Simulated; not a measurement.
# Ionisation energy and size from Lu to Hg

How do ionisation energy and radius run along this set of elements? Each needs two runs, the species and its ion; the difference of their energies is the Δ-SCF value.

The numbers are computed with a radial shooting solver on a logarithmic mesh, Libxc functionals (Dirac Kohn-Sham, BLYP, spin-unpolarised, spherical densities, finite nucleus; open shells are shared between the two j in proportion to 2j + 1), except any that are marked as measured or tabulated.

**The experiment to reproduce.**

NIST Atomic Spectra Database reports: ionisation energy of Lu 5.42587 eV; ionisation energy of Hf 6.82507 eV; ionisation energy of Ta 7.54957 eV; ionisation energy of W 7.86403 eV; ionisation energy of Re 7.83352 eV; ionisation energy of Os 8.43823 eV; ionisation energy of Ir 8.96702 eV; ionisation energy of Pt 8.95883 eV.

The results are compared with them further down.

## (1) What is computed

```
species : Lu, Hf, Ta, W, Re, Os, Ir, Pt, Au, Hg
runs    : 20, each species and its next ion
```

In the logs a row gives level, spin channel, occupation and eigenvalue; Etot, Ekin, Encl (electron-nucleus), Eh (Hartree) and Exc are energies, all in hartree; err is the last residual, it the number of iterations.

## (2) Lu, [Xe] 4f14 5d1 6s2

Input:

```text
Z 71
configuration [Xe] 4f14 5d1 6s2
relativity Dirac
functional b88,lyp
spin unpolarised
j_filling average
nucleus finite rms 5.37 fm
c 137.035999084
```

The log of the run:

```text
1s1/2   1   2.0000       -2320.72503593
2s1/2   1   2.0000        -394.81418176
2p1/2   1   2.0000        -376.91725437
2p3/2   1   4.0000        -335.83719583
3s1/2   1   2.0000         -89.45627206
3p1/2   1   2.0000         -81.52248545
3p3/2   1   4.0000         -72.76122538
3d3/2   1   4.0000         -59.26438019
3d5/2   1   6.0000         -57.35129748
4s1/2   1   2.0000         -17.79304422
4p1/2   1   2.0000         -14.56053001
4p3/2   1   4.0000         -12.56542787
4d3/2   1   4.0000          -7.24492070
4d5/2   1   6.0000          -6.88071349
4f5/2   1   6.0000          -0.37461364
4f7/2   1   8.0000          -0.31865801
5s1/2   1   2.0000          -2.22978378
5p1/2   1   2.0000          -1.33668715
5p3/2   1   4.0000          -1.08377297
5d3/2   1   0.4000          -0.06705011
5d5/2   1   0.6000          -0.05543425
6s1/2   1   2.0000          -0.16650183
Etot -14580.110429305272
Ekin 16247.706252143966
Encl -36252.961976481034
Eh 5728.154934720744
Exc -303.00963968894786
err 3.285730258547724e-09
it 17
```

Highest occupied level: 5d5/2 at -1.508 eV.

Radial moments (bohr):

| level | occupation | energy (eV) | <r> | outermost maximum (interpolated) | 90 % within | nodes |
| --- | --- | --- | --- | --- | --- | --- |
| 5s1/2 | 2 | -60.676 | 1.172 | 1.04 | 1.70 | 4 |
| 5p1/2 | 2 | -36.373 | 1.317 | 1.13 | 1.94 | 3 |
| 5p3/2 | 4 | -29.491 | 1.433 | 1.22 | 2.12 | 3 |
| 4f5/2 | 6 | -10.194 | 0.7168 | 0.466 | 1.23 | 0 |
| 4f7/2 | 8 | -8.671 | 0.7334 | 0.471 | 1.27 | 0 |
| 6s1/2 | 2 | -4.531 | 3.638 | 3.03 | 5.43 | 5 |
| 5d3/2 | 0.4 | -1.825 | 2.830 | 1.82 | 4.82 | 2 |
| 5d5/2 | 0.6 | -1.508 | 3.015 | 1.90 | 5.18 | 2 |

The radial density on a logarithmic grid:

| r (bohr) | 4πr²ρ (e/bohr) |
| --- | --- |
| 0.000706 | 3.740 |
| 0.00112 | 7.815 |
| 0.00179 | 15.74 |
| 0.00284 | 29.98 |
| 0.00452 | 52.26 |
| 0.00718 | 79.39 |
| 0.0114 | 98.19 |
| 0.0182 | 94.74 |
| 0.0289 | 89.23 |
| 0.0459 | 117.7 |
| 0.0731 | 120.9 |
| 0.116 | 99.85 |
| 0.185 | 112.7 |
| 0.294 | 58.22 |
| 0.468 | 67.45 |
| 0.744 | 30.82 |
| 1.18 | 13.14 |
| 1.88 | 3.865 |
| 2.99 | 1.141 |
| 4.76 | 0.4010 |
| 7.57 | 0.03705 |

## (3) Lu⁺, [Xe] 4f14 6s2

Changes since step 2:

```diff
@@ -1,3 +1,3 @@
 Z 71
-configuration [Xe] 4f14 5d1 6s2
+configuration [Xe] 4f14 6s2
 relativity Dirac
```

The log of the run:

```text
1s1/2   1   2.0000       -2321.04840512
2s1/2   1   2.0000        -395.13962065
2p1/2   1   2.0000        -377.24265680
2p3/2   1   4.0000        -336.16266147
3s1/2   1   2.0000         -89.77956988
3p1/2   1   2.0000         -81.84587756
3p3/2   1   4.0000         -73.08451962
3d3/2   1   4.0000         -59.58813816
3d5/2   1   6.0000         -57.67499880
4s1/2   1   2.0000         -18.11711160
4p1/2   1   2.0000         -14.88471907
4p3/2   1   4.0000         -12.88996482
4d3/2   1   4.0000          -7.56986953
4d5/2   1   6.0000          -7.20579512
4f5/2   1   6.0000          -0.69990451
4f7/2   1   8.0000          -0.64387323
5s1/2   1   2.0000          -2.55726871
5p1/2   1   2.0000          -1.66076331
5p3/2   1   4.0000          -1.40469470
6s1/2   1   2.0000          -0.40341295
Etot -14579.921007951094
Ekin 16247.605631931481
Encl -36230.17913563817
Eh 5705.420013685834
Exc -302.7675179302371
err 6.0075761483266075e-09
it 17
```

E(Lu⁺) − E(Lu) = 5.154 eV.

## (4) Hf, [Xe] 4f14 5d2 6s2

Input:

```text
Z 72
configuration [Xe] 4f14 5d2 6s2
relativity Dirac
functional b88,lyp
spin unpolarised
j_filling average
nucleus finite rms 5.347 fm
c 137.035999084
```

The log of the run:

```text
1s1/2   1   2.0000       -2395.50293224
2s1/2   1   2.0000        -409.43220259
2p1/2   1   2.0000        -391.13469729
2p3/2   1   4.0000        -347.32279151
3s1/2   1   2.0000         -93.27162118
3p1/2   1   2.0000         -85.13925672
3p3/2   1   4.0000         -75.75115105
3d3/2   1   4.0000         -61.95015555
3d5/2   1   6.0000         -59.90230156
4s1/2   1   2.0000         -18.77490384
4p1/2   1   2.0000         -15.44047223
4p3/2   1   4.0000         -13.29044796
4d3/2   1   4.0000          -7.80287947
4d5/2   1   6.0000          -7.40917368
4f5/2   1   6.0000          -0.64318195
4f7/2   1   8.0000          -0.57908413
5s1/2   1   2.0000          -2.44856170
5p1/2   1   2.0000          -1.50477593
5p3/2   1   4.0000          -1.21893758
5d3/2   1   0.8000          -0.10415410
5d5/2   1   1.2000          -0.08772909
6s1/2   1   2.0000          -0.18284075
Etot -15096.538832547885
Ekin 16881.017325715187
Encl -37590.66175461863
Eh 5923.69012181318
Exc -310.58452545762
err 3.6296385254471534e-09
it 16
```

5d5/2 is the highest filled level (-2.387 eV).

## (5) Hf⁺, [Xe] 4f14 5d1 6s2

Changes since step 4:

```diff
@@ -1,3 +1,3 @@
 Z 72
-configuration [Xe] 4f14 5d2 6s2
+configuration [Xe] 4f14 5d1 6s2
 relativity Dirac
```

The log of the run:

```text
1s1/2   1   2.0000       -2395.84333820
2s1/2   1   2.0000        -409.77496125
2p1/2   1   2.0000        -391.47735555
2p3/2   1   4.0000        -347.66555089
3s1/2   1   2.0000         -93.61266344
3p1/2   1   2.0000         -85.48037196
3p3/2   1   4.0000         -76.09218511
3d3/2   1   4.0000         -62.29160509
3d5/2   1   6.0000         -60.24370232
4s1/2   1   2.0000         -19.11633010
4p1/2   1   2.0000         -15.78197752
4p3/2   1   4.0000         -13.63218385
4d3/2   1   4.0000          -8.14489027
4d5/2   1   6.0000          -7.75127087
4f5/2   1   6.0000          -0.98508205
4f7/2   1   8.0000          -0.92092214
5s1/2   1   2.0000          -2.79027041
5p1/2   1   2.0000          -1.84294914
5p3/2   1   4.0000          -1.55372325
5d3/2   1   0.4000          -0.40065172
5d5/2   1   0.6000          -0.37997191
6s1/2   1   2.0000          -0.43210543
Etot -15096.304371828528
Ekin 16880.88232366435
Encl -37566.341814138555
Eh 5899.473309832774
Exc -310.31819118709734
err 2.110600069633652e-09
it 17
```

Ionisation energy of Hf: 6.380 eV.

## (6) Ta, [Xe] 4f14 5d3 6s2

Input:

```text
Z 73
configuration [Xe] 4f14 5d3 6s2
relativity Dirac
functional b88,lyp
spin unpolarised
j_filling average
nucleus finite rms 5.3507 fm
c 137.035999084
```

The log of the run:

```text
1s1/2   1   2.0000       -2471.79359508
2s1/2   1   2.0000        -424.41961275
2p1/2   1   2.0000        -405.71625877
2p3/2   1   4.0000        -359.02482573
3s1/2   1   2.0000         -97.20808280
3p1/2   1   2.0000         -88.87444513
3p3/2   1   4.0000         -78.82352376
3d3/2   1   4.0000         -64.71541241
3d5/2   1   6.0000         -62.52584862
4s1/2   1   2.0000         -19.80281487
4p1/2   1   2.0000         -16.36446325
4p3/2   1   4.0000         -14.04855998
4d3/2   1   4.0000          -8.39096347
4d5/2   1   6.0000          -7.96556061
4f5/2   1   6.0000          -0.93688091
4f7/2   1   8.0000          -0.86403292
5s1/2   1   2.0000          -2.66877242
5p1/2   1   2.0000          -1.67246088
5p3/2   1   4.0000          -1.35033451
5d3/2   1   1.2000          -0.14015691
5d5/2   1   1.8000          -0.11874405
6s1/2   1   2.0000          -0.19534460
Etot -15624.544205234528
Ekin 17532.836109037285
Encl -38962.053451885586
Eh 6122.91601052144
Exc -318.24287290766654
err 3.4469709708877026e-09
it 16
```

The top filled level is 5d5/2, -3.231 eV.

## (7) Ta⁺, [Xe] 4f14 5d3 6s1

Changes since step 6:

```diff
@@ -1,3 +1,3 @@
 Z 73
-configuration [Xe] 4f14 5d3 6s2
+configuration [Xe] 4f14 5d3 6s1
 relativity Dirac
```

The log of the run:

```text
1s1/2   1   2.0000       -2472.06227035
2s1/2   1   2.0000        -424.68626718
2p1/2   1   2.0000        -405.98308647
2p3/2   1   4.0000        -359.29151529
3s1/2   1   2.0000         -97.47469825
3p1/2   1   2.0000         -89.14107114
3p3/2   1   4.0000         -79.09014071
3d3/2   1   4.0000         -64.98192888
3d5/2   1   6.0000         -62.79236834
4s1/2   1   2.0000         -20.06949160
4p1/2   1   2.0000         -16.63112719
4p3/2   1   4.0000         -14.31520687
4d3/2   1   4.0000          -8.65752538
4d5/2   1   6.0000          -8.23210855
4f5/2   1   6.0000          -1.20330442
4f7/2   1   8.0000          -1.13044934
5s1/2   1   2.0000          -2.93502101
5p1/2   1   2.0000          -1.93893210
5p3/2   1   4.0000          -1.61687510
5d3/2   1   1.2000          -0.39629220
5d5/2   1   1.8000          -0.37297552
6s1/2   1   1.0000          -0.42653222
Etot -15624.235749332964
Ekin 17532.432541106202
Encl -38942.22646744707
Eh 6103.626763991688
Exc -318.0685869837815
err 1.0085170049310557e-09
it 17
```

E(Ta⁺) − E(Ta) = 8.394 eV.

## (8) W, [Xe] 4f14 5d4 6s2

Input:

```text
Z 74
configuration [Xe] 4f14 5d4 6s2
relativity Dirac
functional b88,lyp
spin unpolarised
j_filling average
nucleus finite rms 5.3658 fm
c 137.035999084
```

The log of the run:

```text
1s1/2   1   2.0000       -2549.62206350
2s1/2   1   2.0000        -439.78209934
2p1/2   1   2.0000        -420.66722994
2p3/2   1   4.0000        -370.94179789
3s1/2   1   2.0000        -101.26506097
3p1/2   1   2.0000         -92.72737133
3p3/2   1   4.0000         -81.97588293
3d3/2   1   4.0000         -67.55778926
3d5/2   1   6.0000         -65.21931366
4s1/2   1   2.0000         -20.87448448
4p1/2   1   2.0000         -17.33026164
4p3/2   1   4.0000         -14.83703057
4d3/2   1   4.0000          -9.00675063
4d5/2   1   6.0000          -8.54740571
4f5/2   1   6.0000          -1.25432842
4f7/2   1   8.0000          -1.17208426
5s1/2   1   2.0000          -2.89203520
5p1/2   1   2.0000          -1.84183122
5p3/2   1   4.0000          -1.48012063
5d3/2   1   1.6000          -0.17595996
5d5/2   1   2.4000          -0.14924952
6s1/2   1   2.0000          -0.20571035
Etot -16164.283689397811
Ekin 18203.72536371028
Encl -40368.025366127215
Eh 6326.00885061235
Exc -325.99253759322755
err 1.0261199047308003e-08
it 15
```

Highest occupied level: 5d5/2 at -4.061 eV.

## (9) W⁺, [Xe] 4f14 5d4 6s1

Changes since step 8:

```diff
@@ -1,3 +1,3 @@
 Z 74
-configuration [Xe] 4f14 5d4 6s2
+configuration [Xe] 4f14 5d4 6s1
 relativity Dirac
```

The log of the run:

```text
1s1/2   1   2.0000       -2549.90088713
2s1/2   1   2.0000        -440.05870841
2p1/2   1   2.0000        -420.94402214
2p3/2   1   4.0000        -371.21843786
3s1/2   1   2.0000        -101.54173902
3p1/2   1   2.0000         -93.00405471
3p3/2   1   4.0000         -82.25256352
3d3/2   1   4.0000         -67.83433921
3d5/2   1   6.0000         -65.49587058
4s1/2   1   2.0000         -21.15124956
4p1/2   1   2.0000         -17.60701201
4p3/2   1   4.0000         -15.11375876
4d3/2   1   4.0000          -9.28338949
4d5/2   1   6.0000          -8.82402932
4f5/2   1   6.0000          -1.53086456
4f7/2   1   8.0000          -1.44861639
5s1/2   1   2.0000          -3.16853696
5p1/2   1   2.0000          -2.11865597
5p3/2   1   4.0000          -1.75712887
5d3/2   1   1.6000          -0.44448893
5d5/2   1   2.4000          -0.41604497
6s1/2   1   1.0000          -0.44714281
Etot -16163.959710422025
Ekin 18203.292256013374
Encl -40347.153492852565
Eh 6305.709024375563
Exc -325.8074979583964
err 9.68741132877186e-10
it 17
```

Ionisation energy of W: 8.816 eV.

## (10) Re, [Xe] 4f14 5d5 6s2

Input:

```text
Z 75
configuration [Xe] 4f14 5d5 6s2
relativity Dirac
functional b88,lyp
spin unpolarised
j_filling average
nucleus finite rms 5.3698 fm
c 137.035999084
```

The log of the run:

```text
1s1/2   1   2.0000       -2629.01851236
2s1/2   1   2.0000        -455.52654092
2p1/2   1   2.0000        -435.99348931
2p3/2   1   4.0000        -383.07247181
3s1/2   1   2.0000        -105.44273680
3p1/2   1   2.0000         -96.69798859
3p3/2   1   4.0000         -85.20632656
3d3/2   1   4.0000         -70.47544632
3d5/2   1   6.0000         -67.98059406
4s1/2   1   2.0000         -21.98832193
4p1/2   1   2.0000         -18.33627536
4p3/2   1   4.0000         -15.65372583
4d3/2   1   4.0000          -9.64834080
4d5/2   1   6.0000          -9.15274785
4f5/2   1   6.0000          -1.59414919
4f7/2   1   8.0000          -1.50182804
5s1/2   1   2.0000          -3.11911988
5p1/2   1   2.0000          -2.01389047
5p3/2   1   4.0000          -1.60925720
5d3/2   1   2.0000          -0.21192582
5d5/2   1   3.0000          -0.17954597
6s1/2   1   2.0000          -0.21470600
Etot -16715.930440509514
Ekin 18894.339564127797
Encl -41809.56471383276
Eh 6533.134475386021
Exc -333.83976619057086
err 1.1765666734708555e-08
it 15
```

Highest occupied level: 5d5/2 at -4.886 eV.

## (11) Re⁺, [Xe] 4f14 5d5 6s1

Changes since step 10:

```diff
@@ -1,3 +1,3 @@
 Z 75
-configuration [Xe] 4f14 5d5 6s2
+configuration [Xe] 4f14 5d5 6s1
 relativity Dirac
```

The log of the run:

```text
1s1/2   1   2.0000       -2629.30734612
2s1/2   1   2.0000        -455.81298895
2p1/2   1   2.0000        -436.28013070
2p3/2   1   4.0000        -383.35894669
3s1/2   1   2.0000        -105.72933351
3p1/2   1   2.0000         -96.98458654
3p3/2   1   4.0000         -85.49292704
3d3/2   1   4.0000         -70.76189145
3d5/2   1   6.0000         -68.26704930
4s1/2   1   2.0000         -22.27504487
4p1/2   1   2.0000         -18.62298320
4p3/2   1   4.0000         -15.94041163
4d3/2   1   4.0000          -9.93493759
4d5/2   1   6.0000          -9.43933003
4f5/2   1   6.0000          -1.88067664
4f7/2   1   8.0000          -1.78835365
5s1/2   1   2.0000          -3.40578700
5p1/2   1   2.0000          -2.30094741
5p3/2   1   4.0000          -1.89658817
5d3/2   1   2.0000          -0.49211405
5d5/2   1   3.0000          -0.45811765
6s1/2   1   1.0000          -0.46576684
Etot -16715.592661061663
Ekin 18893.87880485292
Encl -41787.6396809656
Eh 6511.8127403396975
Exc -333.6445252886791
err 1.1303472092134477e-08
it 16
```

E(Re⁺) − E(Re) = 9.191 eV.

## (12) Os, [Xe] 4f14 5d6 6s2

Input:

```text
Z 76
configuration [Xe] 4f14 5d6 6s2
relativity Dirac
functional b88,lyp
spin unpolarised
j_filling average
nucleus finite rms 5.4126 fm
c 137.035999084
```

The log of the run:

```text
1s1/2   1   2.0000       -2709.98916329
2s1/2   1   2.0000        -471.65688740
2p1/2   1   2.0000        -451.70150670
2p3/2   1   4.0000        -395.41609149
3s1/2   1   2.0000        -109.74104851
3p1/2   1   2.0000        -100.78678876
3p3/2   1   4.0000         -88.51346647
3d3/2   1   4.0000         -73.46703418
3d5/2   1   6.0000         -70.80807306
4s1/2   1   2.0000         -23.14310469
4p1/2   1   2.0000         -19.38146380
4p3/2   1   4.0000         -16.49704076
4d3/2   1   4.0000         -10.31431092
4d5/2   1   6.0000          -9.78009434
4f5/2   1   6.0000          -1.95518079
4f7/2   1   8.0000          -1.85206786
5s1/2   1   2.0000          -3.35050083
5p1/2   1   2.0000          -2.18927238
5p3/2   1   4.0000          -1.73828227
5d3/2   1   2.4000          -0.24823844
5d5/2   1   3.6000          -0.20977739
6s1/2   1   2.0000          -0.22275544
Etot -17279.600945455393
Ekin 19604.9872615843
Encl -43287.235792246254
Eh 6744.436365501106
Exc -341.78878029454745
err 1.0419838887463034e-08
it 15
```

Highest occupied level: 5d5/2 at -5.708 eV.

## (13) Os⁺, [Xe] 4f14 5d6 6s1

Changes since step 12:

```diff
@@ -1,3 +1,3 @@
 Z 76
-configuration [Xe] 4f14 5d6 6s2
+configuration [Xe] 4f14 5d6 6s1
 relativity Dirac
```

The log of the run:

```text
1s1/2   1   2.0000       -2710.28776212
2s1/2   1   2.0000        -471.95294699
2p1/2   1   2.0000        -451.99776973
2p3/2   1   4.0000        -395.71217368
3s1/2   1   2.0000        -110.03732021
3p1/2   1   2.0000        -101.08305820
3p3/2   1   4.0000         -88.80974333
3d3/2   1   4.0000         -73.76313433
3d5/2   1   6.0000         -71.10418617
4s1/2   1   2.0000         -23.43954732
4p1/2   1   2.0000         -19.67789154
4p3/2   1   4.0000         -16.79344922
4d3/2   1   4.0000         -10.61063235
4d5/2   1   6.0000         -10.07640270
4f5/2   1   6.0000          -2.25146053
4f7/2   1   8.0000          -2.14834745
5s1/2   1   2.0000          -3.64709530
5p1/2   1   2.0000          -2.48630140
5p3/2   1   4.0000          -2.03566051
5d3/2   1   2.4000          -0.53945612
5d5/2   1   3.6000          -0.49946306
6s1/2   1   1.0000          -0.48290087
Etot -17279.250611125088
Ekin 19604.500063297986
Encl -43264.25731948583
Eh 6722.090535017271
Exc -341.5838899545146
err 7.668479247255955e-09
it 16
```

Ionisation energy of Os: 9.533 eV.

## (14) Ir, [Xe] 4f14 5d7 6s2

Input:

```text
Z 77
configuration [Xe] 4f14 5d7 6s2
relativity Dirac
functional b88,lyp
spin unpolarised
j_filling average
nucleus finite rms 5.4032 fm
c 137.035999084
```

The log of the run:

```text
1s1/2   1   2.0000       -2792.59420474
2s1/2   1   2.0000        -488.18522895
2p1/2   1   2.0000        -467.79847111
2p3/2   1   4.0000        -407.97185500
3s1/2   1   2.0000        -114.16206281
3p1/2   1   2.0000        -104.99472714
3p3/2   1   4.0000         -91.89618334
3d3/2   1   4.0000         -76.53146675
3d5/2   1   6.0000         -73.70039779
4s1/2   1   2.0000         -24.33845836
4p1/2   1   2.0000         -20.46521098
4p3/2   1   4.0000         -17.36573561
4d3/2   1   4.0000         -11.00357060
4d5/2   1   6.0000         -10.42828031
4f5/2   1   6.0000          -2.33645190
4f7/2   1   8.0000          -2.22179885
5s1/2   1   2.0000          -3.58662736
5p1/2   1   2.0000          -2.36844865
5p3/2   1   4.0000          -1.86753328
5d3/2   1   2.8000          -0.28499952
5d5/2   1   4.2000          -0.24001470
6s1/2   1   2.0000          -0.23012731
Etot -17855.54773739642
Ekin 20336.800512249378
Encl -44802.55435416363
Eh 6960.051300582684
Exc -349.84519606485196
err 9.574175496435756e-09
it 15
```

6s1/2 is the highest filled level (-6.262 eV).

## (15) Ir⁺, [Xe] 4f14 5d7 6s1

Changes since step 14:

```diff
@@ -1,3 +1,3 @@
 Z 77
-configuration [Xe] 4f14 5d7 6s2
+configuration [Xe] 4f14 5d7 6s1
 relativity Dirac
```

The log of the run:

```text
1s1/2   1   2.0000       -2792.90230655
2s1/2   1   2.0000        -488.49065144
2p1/2   1   2.0000        -468.10410689
2p3/2   1   4.0000        -408.27729553
3s1/2   1   2.0000        -114.46775028
3p1/2   1   2.0000        -105.30040922
3p3/2   1   4.0000         -92.20187749
3d3/2   1   4.0000         -76.83696508
3d5/2   1   6.0000         -74.00591173
4s1/2   1   2.0000         -24.64436319
4p1/2   1   2.0000         -20.77110134
4p3/2   1   4.0000         -17.67161082
4d3/2   1   4.0000         -11.30936117
4d5/2   1   6.0000         -10.73405975
4f5/2   1   6.0000          -2.64222270
4f7/2   1   8.0000          -2.52757089
5s1/2   1   2.0000          -3.89287756
5p1/2   1   2.0000          -2.67516332
5p3/2   1   4.0000          -2.17466214
5d3/2   1   2.8000          -0.58671964
5d5/2   1   4.2000          -0.54026584
6s1/2   1   1.0000          -0.49889887
Etot -17855.18577271017
Ekin 20336.287581687386
Encl -44778.52379890339
Eh 6936.681596241261
Exc -349.6311517354245
err 5.111242632236005e-09
it 16
```

Ionisation energy of Ir: 9.850 eV.

## (16) Pt, [Xe] 4f14 5d9 6s1

Input:

```text
Z 78
configuration [Xe] 4f14 5d9 6s1
relativity Dirac
functional b88,lyp
spin unpolarised
j_filling average
nucleus finite rms 5.427 fm
c 137.035999084
```

The log of the run:

```text
1s1/2   1   2.0000       -2876.72810925
2s1/2   1   2.0000        -505.01091916
2p1/2   1   2.0000        -484.18885823
2p3/2   1   4.0000        -420.63611276
3s1/2   1   2.0000        -118.60349819
3p1/2   1   2.0000        -109.22053444
3p3/2   1   4.0000         -95.25124938
3d3/2   1   4.0000         -79.56507855
3d5/2   1   6.0000         -76.55367167
4s1/2   1   2.0000         -25.47184157
4p1/2   1   2.0000         -21.48524158
4p3/2   1   4.0000         -18.15690032
4d3/2   1   4.0000         -11.61318736
4d5/2   1   6.0000         -10.99428192
4f5/2   1   6.0000          -2.63526499
4f7/2   1   8.0000          -2.50831771
5s1/2   1   2.0000          -3.72967521
5p1/2   1   2.0000          -2.45671490
5p3/2   1   4.0000          -1.90617795
5d3/2   1   3.6000          -0.25238808
5d5/2   1   5.4000          -0.20361656
6s1/2   1   1.0000          -0.20826774
Etot -18443.89357372385
Ekin 21089.680535652464
Encl -46363.06625821489
Eh 7187.648286356965
Exc -358.15613751839373
err 3.855340871689564e-09
it 16
```

5d5/2 is the highest filled level (-5.541 eV).

## (17) Pt⁺, [Xe] 4f14 5d9

Changes since step 16:

```diff
@@ -1,3 +1,3 @@
 Z 78
-configuration [Xe] 4f14 5d9 6s1
+configuration [Xe] 4f14 5d9
 relativity Dirac
```

The log of the run:

```text
1s1/2   1   2.0000       -2877.03268205
2s1/2   1   2.0000        -505.31228292
2p1/2   1   2.0000        -484.49047075
2p3/2   1   4.0000        -420.93749017
3s1/2   1   2.0000        -118.90536593
3p1/2   1   2.0000        -109.52238400
3p3/2   1   4.0000         -95.55313022
3d3/2   1   4.0000         -79.86668617
3d5/2   1   6.0000         -76.85530513
4s1/2   1   2.0000         -25.77410012
4p1/2   1   2.0000         -21.78748455
4p3/2   1   4.0000         -18.45914174
4d3/2   1   4.0000         -11.91533793
4d5/2   1   6.0000         -11.29642642
4f5/2   1   6.0000          -2.93746779
4f7/2   1   8.0000          -2.81052924
5s1/2   1   2.0000          -4.03315589
5p1/2   1   2.0000          -2.76105511
5p3/2   1   4.0000          -2.21146842
5d3/2   1   3.6000          -0.55396274
5d5/2   1   5.4000          -0.50368078
Etot -18443.553689327015
Ekin 21089.152456060827
Encl -46338.94307265295
Eh 7164.196099495317
Exc -357.95917223020433
err 2.714297778037871e-09
it 16
```

Ionisation energy of Pt: 9.249 eV.

(Part 1 of 2 ends here.)

Run times: 20 timed runs behind this took 0.18 to 0.23 s of wall time each (median 0.2 s), on one thread (processor not recorded).
